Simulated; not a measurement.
# Li2O with a defect (Sb on an O site): a single-point run

The task is a single point on Li2O with a defect (Sb on an O site) that gives the gradients at the nuclei.

Computed with an electronic-structure code (DFT, PBE, plane-wave PAW, default files, scalar-relativistic, unless a step's input says otherwise).

**1. The starting structure**

It takes space group Fm-3m (No. 225, cubic). Conventional cell: a = 9.307 Å, b = 9.307 Å, c = 9.307 Å, α = 90.00°, β = 90.00°, γ = 90.00°. Li (site symmetry 3m) is surrounded by 4 O at 2.02 Å. Around Li (site symmetry 3m) lie 3 O at 2.02 Å and 1 Sb at 2.02 Å. Sb (site symmetry m-3m) is surrounded by 8 Li at 2.02 Å. O (site symmetry mmm) has 8 Li at 2.02 Å as nearest neighbours. Around O (site symmetry m-3m) lie 8 Li at 2.02 Å.

Structure file:

```
Li Sb O
1.0
     0.00000    4.65371    4.65371
     4.65371    0.00000    4.65371
     4.65371    4.65371    0.00000
Li Sb O
16 1 7
Direct
  0.37500 0.37500 0.37500
  0.37500 0.37500 0.87500
  0.37500 0.87500 0.37500
  0.37500 0.87500 0.87500
  0.87500 0.37500 0.37500
  0.87500 0.37500 0.87500
  0.87500 0.87500 0.37500
  0.87500 0.87500 0.87500
  0.12500 0.12500 0.12500
  0.12500 0.12500 0.62500
  0.12500 0.62500 0.12500
  0.12500 0.62500 0.62500
  0.62500 0.12500 0.12500
  0.62500 0.12500 0.62500
  0.62500 0.62500 0.12500
  0.62500 0.62500 0.62500
  0.00000 0.00000 0.00000
  0.00000 0.00000 0.50000
  0.00000 0.50000 0.00000
  0.00000 0.50000 0.50000
  0.50000 0.00000 0.00000
  0.50000 0.00000 0.50000
  0.50000 0.50000 0.00000
  0.50000 0.50000 0.50000
```

**2. The calculation**

input.yaml reads:

```yaml
crystal:
  lattice:
    - [0.0, 4.6537087638, 4.6537087638]
    - [4.6537087638, 0.0, 4.6537087638]
    - [4.6537087638, 4.6537087638, 0.0]
  atoms:
    - { symbol: Li, position: [0.375, 0.375, 0.375] }
    - { symbol: Li, position: [0.375, 0.375, 0.875] }
    - { symbol: Li, position: [0.375, 0.875, 0.375] }
    - { symbol: Li, position: [0.375, 0.875, 0.875] }
    - { symbol: Li, position: [0.875, 0.375, 0.375] }
    - { symbol: Li, position: [0.875, 0.375, 0.875] }
    - { symbol: Li, position: [0.875, 0.875, 0.375] }
    - { symbol: Li, position: [0.875, 0.875, 0.875] }
    - { symbol: Li, position: [0.125, 0.125, 0.125] }
    - { symbol: Li, position: [0.125, 0.125, 0.625] }
    - { symbol: Li, position: [0.125, 0.625, 0.125] }
    - { symbol: Li, position: [0.125, 0.625, 0.625] }
    - { symbol: Li, position: [0.625, 0.125, 0.125] }
    - { symbol: Li, position: [0.625, 0.125, 0.625] }
    - { symbol: Li, position: [0.625, 0.625, 0.125] }
    - { symbol: Li, position: [0.625, 0.625, 0.625] }
    - { symbol: Sb, position: [0.0, 0.0, 0.0], spin: 1.0 }
    - { symbol: O, position: [0.0, 0.0, 0.5] }
    - { symbol: O, position: [0.0, 0.5, 0.0] }
    - { symbol: O, position: [0.0, 0.5, 0.5] }
    - { symbol: O, position: [0.5, 0.0, 0.0] }
    - { symbol: O, position: [0.5, 0.0, 0.5] }
    - { symbol: O, position: [0.5, 0.5, 0.0] }
    - { symbol: O, position: [0.5, 0.5, 0.5] }
magnetization:
  spin_polarized: true
kpoints:
  mp_grid: { grid: [4, 4, 4] }
scf:
  occupations: { method: fermi_dirac, width: 0.01 }
  max_iter: 3
hamiltonian:
  xc: pbe
  pseudopotentials: { kind: paw }
output:
  forces: true
  stress: true
  populations: true
  efg:
    quadrupole_moments_barn: { Li: -0.0401, Sb: -0.543, O: -0.02558 }
    contact_densities: true
```

Run with:

```
> dft run input.yaml --threads 1 --pin off --max-ram 3072MiB --backend cpu --events-out ev --progress --plain --runs-dir out
```

What it wrote:

```text
Warning: RAYON_NUM_THREADS=1 ignored (pool sized by the plan → 1); use --threads N
Sb: output.efg is read without spin–orbit coupling, which moves field gradients at and beside such atoms by some per cent and up to a factor of two; PAW files take it under magnetization.noncollinear and magnetization.spin_orbit
Engine: dft, x86_64-unknown-linux-gnu
Pseudopotentials: kind: paw
Pseudopotential: Li, paw, valence charge 3, recommended cutoff 420 eV (normal), Li.paw
Pseudopotential: Sb, paw, valence charge 15, recommended cutoff 420 eV (normal), Sb.paw
Pseudopotential: O, paw, valence charge 6, recommended cutoff 420 eV (normal), O.paw
Functional definition: PBE
  parameter kappa = 0.804
  parameter beta = 0.06672455060314922
  exchange = pbe_x(kappa = kappa, mu = beta*pi^2/3)
  correlation = pbe_c(beta = beta)
Crystal: 24 atoms, lattice volume = 201.571 Å³
Basis set: ecut = 420 eV, 3839 PW (Γ), exchange–correlation on 90×90×90 points (8 copies of the dense FFT grid, shifted against one another)
Bands: 77, of which v1, the nominal top of the filled ones, is band 53 counted from 1 (52 counted from 0)
Symmetry: 48 space group operations
Space group: Fm-3m (ITA 225), of the structure as read, at distance tolerance 5.9e-5 Å
Magnetic group: BNS 225.116 (UNI 1618), of the structure as read, at distance tolerance 5.9e-5 Å
k-points: 8 of 64
Non-local potential: Li, projectors of the file, l = 0: 3, l = 1: 2, l = 2: 1
Non-local potential: Sb, projectors of the file, l = 0: 2, l = 1: 2, l = 2: 2, l = 3: 2
Non-local potential: O, projectors of the file, l = 0: 2, l = 1: 2, l = 2: 1
PAW form: soft (Blöchl's): semilocal exchange-correlation on the pseudo side does not see the compensation charge
PAW one-centre angular grid: Li, 110 points (default); XC on 64 Gauss nodes
PAW one-centre angular grid: Sb, 590 points (default); XC on 64 Gauss nodes
PAW one-centre angular grid: O, 110 points (default); XC on 64 Gauss nodes
Initial density: superposition of atomic densities (chi_scale 0.1, normalization cell, long waves kept (reshape's long-wave potential 0.41 eV rms))
Starting moments: Σ|m| = 1 μB on 1 of 24 sites
Initial wavefunctions: pseudopotential atomic-orbital guess
Functional: x = pbe(κ = 0.804, μ = 0.2195149727645171), c = pbe(β = 0.06672455060314922)
SCF iter   1: F=—  HF=-13751.606701 eV  |F-HF|=—  |Δ(HF+E_count)|=         —  Δρ=5.69e-2 (↑4.06e-2 ↓5.69e-2)  dr2=3.19e1  dr2_m=7.71e-1  M=0.003 μB ∫|m|=0.048 μB  β_m=0.30  ethr=3.10e-3  ⟨swp⟩=14.8  Hψ=15894  notcnv=0
preconditioner: auto → Resta (q_TF=auto, 2.447 Å⁻¹)  ε∞=3.4  [insulator: Δε(μ)=0.052 eV  Ē_g=13.536 eV  σ=0.010 eV  W_gap=0.81  n_scr=58 (ndim 8)  ℏωp=20.8 eV  f_vac=0.000  D(μ)=4.68/eV (n_scr^D=26)  ε∞_Penn≈3.4]
spin=Collinear: Resta preconditioning applied to the charge; magnetization (m = ρ↑ − ρ↓) channel mixes plain (no charge-response kernel on spin).
SCF iter   2: F=—  HF=-13744.686655 eV  |F-HF|=—  |Δ(HF+E_count)|=    6.92e0  Δρ=3.27e-2 (↑2.12e-2 ↓3.27e-2)  dr2=1.11e1  dr2_m=3.74e-1  M=0.029 μB ∫|m|=0.053 μB  β_m=0.30  ethr=3.10e-3  ⟨swp⟩=10.6  Hψ=10560  notcnv=0
SCF iter   3: F=—  HF=-13742.066596 eV  |F-HF|=—  |Δ(HF+E_count)|=    2.62e0  Δρ=1.60e-2 (↑1.54e-2 ↓1.60e-2)  dr2=2.05e0  dr2_m=1.72e-1  M=0.402 μB ∫|m|=0.402 μB  β_m=0.30  ethr=3.10e-3  ⟨swp⟩=9.0  Hψ=9606  notcnv=0
Error: did not converge after 3 iterations: dr2 = 2.05e0 (threshold 1.00e-7), under the density mixer `msr1`, which `scf.mixing.algorithm: auto` chose by the deck's other keys (type `scf.mixing.algorithm: msr1` to keep it); raise `scf.max_iter`, which need not help a stalled SCF, or adjust the mixing (`scf.mixing`) or, under a smearing, its width (`scf.occupations.width`, in either direction: another width is another result); this SCF holds its density and magnetisation to the symmetry operations that it keeps, and cannot end on a state that breaks one of them: if the state sought breaks one, re-run with `crystal.symmetry.detect: false`, without `crystal.symmetry.time_reversal: true`, on a non-collinear deck whose state breaks time reversal, with `crystal.symmetry.time_reversal: false` beside it (there exact exchange or a DFT+U term alone can polarise the run; a magnetic state wants starting moments), where the deck allows it (that run may end on another state, and need not converge either); this run sums exchange and correlation on more points than the dense box has (`basis.xc_grid`), where a deck that converges on the dense box may not converge: try another level (where the key is left out runs that use forces, runs that use the stress, dielectric runs by a finite field, finite-displacement phonons, runs of phonons.displacement_patterns under a GGA or a meta-GGA, phonons by method: dfpt, dielectric runs by the response, runs on support functions, runs on PAW files under a meta-GGA or a hybrid on one, runs at kind: all_electron or under a hybrid on a GGA, runs under a text's formulas of a gradient, and runs on PAW files that evaluate rPW86 or Becke's exchange or LYP's correlation can take a finer level, which can go by the root key accuracy; a number is taken as typed), or, where it is served, `1`, the dense box, on which forces and the stress change with where the atoms sit on the grid; a lower level also moves a field's Born charges, by the response (dielectric, § Limitations, in the input reference) or by a finite field; under a meta-GGA, try another mixer (`scf.mixing.algorithm: anderson` or `broyden`); mind that the stability of the state on which such a run converges can go unchecked at the default of `scf.lower_state_search`; see `basis.xc_grid`, Limitations — the other mixer that `auto` picks from is left to try (`scf.mixing.algorithm: broyden`); it can need more iterations, either can converge an SCF that the other leaves open, and the two can end on different states; the input reference at `scf.mixing.algorithm` says more, and from which start to try it
```

Wall time 9.7 s (1 thread of AMD EPYC 9R45 (Zen 5), shared host); peak memory 0.65 GiB.

**3. Reading the log**

After 3 cycles the loop was ended unconverged. The density residual dr2 fell from 31.9 to 2.05 eV (threshold 1.0e-7) and was still falling. Nothing that it prints is a result.

The suspect setting: scf.max_iter is 3. The limit on iterations ended the loop before it was done.

Remedy: delete scf.max_iter (the default then holds).

**4. Second try**

input.yaml, as its differences from that of step 2:

```diff
@@ -36,3 +36,2 @@
   occupations: { method: fermi_dirac, width: 0.01 }
-  max_iter: 3
 hamiltonian:
```

Run with:

```
> dft run input.yaml --threads 1 --pin off --max-ram 3072MiB --backend cpu --events-out ev --progress --plain --runs-dir out
```

Excerpt of the output:

```text
[...]
Basis set: ecut = 420 eV, 3839 PW (Γ), exchange–correlation on 90×90×90 points (8 copies of the dense FFT grid, shifted against one another)
[...]
Magnetic group: BNS 225.116 (UNI 1618), of the structure as read, at distance tolerance 5.9e-5 Å
k-points: 8 of 64
[...]
SCF iter   1: F=—  HF=-13751.606139 eV  |F-HF|=—  |Δ(HF+E_count)|=         —  Δρ=5.67e-2 (↑4.05e-2 ↓5.67e-2)  dr2=3.15e1  dr2_m=7.71e-1  M=0.002 μB ∫|m|=0.057 μB  β_m=0.30  ethr=3.10e-3  ⟨swp⟩=7.6  Hψ=6508  notcnv=0  defer=153
preconditioner: auto → Resta (q_TF=auto, 2.447 Å⁻¹)  ε∞=3.3  [insulator: Δε(μ)=0.052 eV  Ē_g=13.565 eV  σ=0.010 eV  W_gap=0.81  n_scr=58 (ndim 8)  ℏωp=20.8 eV  f_vac=0.000  D(μ)=4.68/eV (n_scr^D=26)  ε∞_Penn≈3.3]
[...]
SCF iter   2: F=—  HF=-13744.706382 eV  |F-HF|=—  |Δ(HF+E_count)|=    6.90e0  Δρ=3.28e-2 (↑2.13e-2 ↓3.28e-2)  dr2=1.11e1  dr2_m=3.74e-1  M=0.028 μB ∫|m|=0.052 μB  β_m=0.30  ethr=3.10e-3  ⟨swp⟩=3.0  Hψ=2204  notcnv=0  defer=282
[...]
SCF iter  13: F=—  HF=-13741.643173 eV  |F-HF|=—  |Δ(HF+E_count)|=   2.00e-8  Δρ=1.48e-6 (↑9.93e-7 ↓1.48e-6)  dr2=8.81e-9  dr2_m=1.49e-9  M=0.412 μB ∫|m|=0.426 μB  β_m=0.88  ethr=9.52e-11  ⟨swp⟩=13.8  Hψ=6898  notcnv=0
SCF iter  14: F=-13741.643173 eV  HF=-13741.643173 eV  |F-HF|=1.69e-10  |Δ(HF+E_count)|=   4.92e-9  Δρ=2.67e-7 (↑2.60e-7 ↓2.67e-7)  dr2=5.38e-10  dr2_m=7.90e-11  M=0.412 μB ∫|m|=0.426 μB  ethr=8.39e-12  ⟨swp⟩=2.9  Hψ=2217  notcnv=0
[...]
SCF converged after 14 iterations
Magnetization: 0.4125 μB (52.7062 up, 52.2938 down)
[...]
Free energy (F): -13741.643173 eV
[...]
E sigma→0 (E₀):  -13741.642162 eV
[...]
Fermi energy:    5.444848 eV
[...]
  P = ⅓ Tr σ = 22.7208 GPa (227.208 kbar)
[...]
```

Wall time 15 s (1 thread of AMD EPYC 9R45 (Zen 5), shared host); peak memory 0.73 GiB.

Residuals of both tries. The quantity is the density residual dr2, in eV.

```tsv
cycle	first try	second try
1	31.9	31.5
2	11.1	11.1
3	2.05	2.04
5	-	0.0627
6	-	0.008
7	-	0.00225
8	-	0.00138
9	-	5.8e-5
10	-	1.3e-5
12	-	1.1e-7
13	-	8.8e-9
14	-	5.4e-10
```

Like atoms gathered into sites:

```tsv
site	atoms	distance from the defect (Å)	V_zz (10²¹ V/m²)	η	C_Q (MHz)
Sb	17	0.00	0.00	–	0 (¹²¹Sb)
Li4	4, 6, 7, 8, …	2.02	0.30	0.00	-0.289 (⁷Li)
O18	18, 19, 20, 21, …	3.29	1.30	0.46	-0.806 (¹⁷O)
Li1	1, 2, 3, 5, …	3.86	-0.005	0.00	0.005 (⁷Li)
O24	24	4.65	0.00	–	0 (¹⁷O)
```

C_Q = eQV_zz/h, which is 24.18 MHz for Q = 1 b and V_zz = 10²¹ V/m²; η = (V_xx − V_yy)/V_zz. Nuclear quadrupole moments: year-2017 set (Pyykkö).

**5. Results**

| quantity | value |
| --- | --- |
| first try | not converged, 3 SCF cycles |
| cause | too low a cap on iterations |
| second try | converged, 14 SCF cycles |
| energy (zero set by the potentials) | -13741.6432 eV |
| pressure | 22.72 GPa |
| absolute moment | 0.43 μB |
| largest force | 5.392 eV/Å |
| largest V_zz in size | 1.30 × 10²¹ V/m² at O18 |

In words: With the input mended the run converges in 14 SCF cycles. The largest force in the second run is 5.392 eV/Å, so the atoms are not at their relaxed places.
